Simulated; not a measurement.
# HfTeS under changes of volume

One of the cells (27.761 Å³/atom); the others are scaled copies at fixed shape and fractional positions:

```
CELL_PARAMETERS angstrom
3.81538 0.00000 0.00000
-1.90769 3.30422 0.00000
0.00000 0.00000 6.60612
ATOMIC_POSITIONS crystal
Hf 0.33333 0.66667 0.02986
Te 0.00000 0.00000 0.74743
S 0.66667 0.33333 0.22271
```

The cell comes from a database or a generator and needn't be the stable form of this composition.

```yaml
Program: an electronic-structure code
Functional: r2SCAN
Potentials_or_basis: built-in PAW
Cutoff: "500 eV (not typed: the program's choice for these potentials)"
k_mesh: 8 × 8 × 4
Occupations: fermi-dirac, width 0.05 eV
Spin: no spin polarisation
```

| volume (Å³/atom) | energy over the lowest point (meV/atom) | pressure (GPa) | largest force (eV/Å) |
| --- | --- | --- | --- |
| 26.095 | 31.81 | 5.9 | 0.886 |
| 26.650 | 14.86 | 3.9 | 0.580 |
| 27.206 | ? | ? | ? |
| 27.761 | 0.00 | 0.4 | 0.071 |
| 28.316 | 1.00 | -1.1 | 0.201 |
| 28.871 | 6.95 | -2.4 | 0.423 |
| 29.426 | 17.39 | -3.6 | 0.628 |

Q: What does the run at 27.206 Å³/atom give?

A: Energy over the lowest point 4.44 meV/atom; pressure 2.1 GPa; largest force 0.298 eV/Å.

Worked out: A Birch-Murnaghan fit of order 3 (a polynomial in V^(-2/3)) to the other rows has its minimum at 27.93 Å³/atom with B0 = V·E''(V) = 77 GPa and B' = 3.7 at fixed shape and positions, which overstates the stiffness. It gives 4.44 meV/atom at 27.206 Å³/atom, against the run's 4.44, and -dE/dV = 2.1 GPa, against 2.1.

Energies are extrapolated to zero smearing.

Caveats: the PAW data sets come from PBE, with cores solved anew for the run's functional, which leaves a small shift of forces and pressure.

Run times: 7 timed runs behind this (r2SCAN single point; inputs of 3 atoms) took 9.5 to 15 s of wall time each (median 12 s), on 2 threads of Arm Neoverse V1. Launch command: `dft run input.yaml --threads 2 --pin off --max-ram 5632MiB --backend cpu --events-out ev --progress --plain --runs-dir out`. The hosts were shared, so the times are rough. The program was a development build.
